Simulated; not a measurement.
# MoN (doublet): one geometry, many settings

What do other methods and options give for MoN (doublet) at this geometry, and how long do they take?

Computed with an electronic-structure code, Gaussian basis. Level: the settings change from run to run.

18 further runs of the same task are left out: 4 for a known fault of the program, 6 that didn't finish, 8 set aside as unsound or not needed. Runs told in other sessions of the task aren't counted.

## Step 1: The system

The geometry is a PBE0/def2-TZVP stationary point (not a proven minimum). No spin-orbit coupling is included. Elements past krypton take def2 core potentials.

2 atoms, charge 0, spin multiplicity 2.

Atoms are counted from 1 here; the program's logs count them from 0.

Bond lengths: Mo1–N2 1.602 Å.

## Step 2: MP2 on UHF/def2-SVP

Input file in.yaml:

```yaml
crystal:
  periodic: [false, false, false]
  atoms:
    - {symbol: Mo, position_ang: [0.000000, 0.000000, 0.000000]}
    - {symbol: N, position_ang: [0.000000, 0.000000, 1.601800]}
basis:
  gaussian: {orbitals: def2-SVP, fitting: {mean_field: def2-universal-jkfit}}
magnetization: {spin_polarized: true, initial_magnetization: 1}
hamiltonian: {pseudopotentials: {relativity: scalar}}
correlation: {method: mp2, electrons: all}
accuracy: high
scf: {lower_state_search: off}
output: {forces: true}
```

Launch:

```console
dft run in.yaml --threads 1 --pin off --events-out ev --progress --plain --max-ram 2393MiB
```

Log:

```text
Functional definition: HF
  name "HF"
  cite "Fock, Z. Phys. 61, 126 (1930) doi:10.1007/BF01340294"
  parent pbe
  exchange = exact_x
  correlation = 0
these checks for a lower state are left out or cut short: starts, cluster_reference, orbital_swaps, neighbouring_geometries, increment
332 factors; integrals over basis functions are off by at most 7.0e-2 eV
mean field evaluation 1: about -3307.0021 eV, gradient 4.0e1 eV
mean field evaluation 2: about -3291.4372 eV, gradient 7.2e1 eV
mean field evaluation 4: about -3314.0256 eV, gradient 1.1e0 eV
mean field evaluation 8: about -3314.0306 eV, gradient 7.2e-1 eV
mean field evaluation 16: about -3315.9776 eV, gradient 3.3e0 eV
mean field -3316.12802398 eV, -121.8654571290 hartree, gradient 2.2e-8 eV, S^2 2.382042; 0 other end points of the search recorded, 0 dependent functions left out
reference -3316.12802398 eV, -121.8654571290 hartree; 11, 10 occupied and 34, 35 virtual orbitals, 332 factors
second order -12.16992712 eV of doubles, -0.00000000 eV of singles
the calculation of the forces begins
Total energy: -3328.29795110 eV, -122.3126937017 hartree
Relativity: scalar
Atom 0 at     0.000000     0.000000     0.000000 Å, force    -0.000000     0.000000     9.277628 eV/Å
Atom 1 at     0.000000     0.000000     1.601800 Å, force     0.000000    -0.000000    -9.277628 eV/Å
Dipole moment:     0.000000    -0.000000    -0.847223 e Å
Checks for a lower state left out: starts, cluster_reference, orbital_swaps, neighbouring_geometries, increment
```

Run time: 0.66 s. Hardware: 1 thread of Arm Neoverse V1, shared host.

From the report: ⟨S²⟩ of the determinant 2.382 (pure doublet: 0.75). The determinant of MP2 (⟨S²⟩ 2.38) is far from a pure spin state, so its energy mixes those of several spin states; that is harmless only where they are near-degenerate.

## Step 3: MP2 on ROHF/def2-SVP

Input file in.yaml:

```yaml
crystal:
  periodic: [false, false, false]
  atoms:
    - {symbol: Mo, position_ang: [0.000000, 0.000000, 0.000000]}
    - {symbol: N, position_ang: [0.000000, 0.000000, 1.601800]}
basis:
  gaussian: {orbitals: def2-SVP}
magnetization: {spin_polarized: false, initial_magnetization: 1}
correlation: {method: mp2, electrons: outside_noble_gas}
```

Same command.

Log, cut to the lines that bear on the results:

```text
Functional definition: HF
  name "HF"
  cite "Fock, Z. Phys. 61, 126 (1930) doi:10.1007/BF01340294"
  parent pbe
[...]
469 factors; integrals over basis functions are off by at most 1.4e-3 eV
[...]
mean field -3314.13545379 eV, -121.7922315249 hartree, gradient 2.3e-6 eV, S^2 0.750000; 15 other end points of the search recorded, 0 dependent functions left out
[...]
unrestricted determinant -3315.37317263 eV, -121.8377168534 hartree, S^2 2.3803
5 core orbitals not correlated: weight in the atoms' cores, before any rotation towards them, 0.981 or more for the frozen orbitals, at most 0.014 for the correlated occupied ones
reference -3314.13545379 eV, -121.7922315249 hartree; 6, 5 occupied and 34, 35 virtual orbitals, 469 factors
second order -9.91173121 eV of doubles, -0.00562311 eV of singles
Total energy: -3324.05280810 eV, -122.1566875739 hartree
```

Run time: 2 s. Hardware: 1 thread of Arm Neoverse V1, shared host.

## Step 4: MP2 on ROHF/def2-SVP

in.yaml, as its differences from that of step 3:

```diff
@@ -9 +9,2 @@
 correlation: {method: mp2, electrons: outside_noble_gas}
+scf: {lower_state_search: full}
```

Launched as before.

Log, cut to the lines that bear on the results:

```text
Functional definition: HF
  name "HF"
  cite "Fock, Z. Phys. 61, 126 (1930) doi:10.1007/BF01340294"
  parent pbe
[...]
469 factors; integrals over basis functions are off by at most 1.4e-3 eV
[...]
mean field -3314.13545379 eV, -121.7922315249 hartree, gradient 2.3e-6 eV, S^2 0.750000; 23 other end points of the search recorded, 0 dependent functions left out
[...]
unrestricted determinant -3315.37317263 eV, -121.8377168534 hartree, S^2 2.3803
5 core orbitals not correlated: weight in the atoms' cores, before any rotation towards them, 0.981 or more for the frozen orbitals, at most 0.014 for the correlated occupied ones
reference -3314.13545379 eV, -121.7922315249 hartree; 6, 5 occupied and 34, 35 virtual orbitals, 469 factors
second order -9.91173121 eV of doubles, -0.00562311 eV of singles
Total energy: -3324.05280810 eV, -122.1566875739 hartree
```

Wall time 2.7 s (1 thread of Arm Neoverse V1, shared host).

## Step 5: The runs in one table

```csv
level,correlated,functions,energy (eV),time
MP2 on UHF/def2-SVP (relativity set),all,45,-3328.2980,0.66 s
MP2 on ROHF/def2-SVP,outside noble gas,45,-3324.0528,2 s
MP2 on ROHF/def2-SVP,outside noble gas,45,-3324.0528,2.7 s
```

## Step 6: Summary of results

```
quantity                                         value
    runs                                             3
quickest  MP2 on UHF/def2-SVP (relativity set), 0.66 s
 slowest                   MP2 on ROHF/def2-SVP, 2.7 s
```

In words: Total energies in different bases, with other cores or another treatment of relativity can't be set against each other. MP2 on ROHF/def2-SVP took 4 times as long as MP2 on UHF/def2-SVP (relativity set); the jobs differ in more than the method.
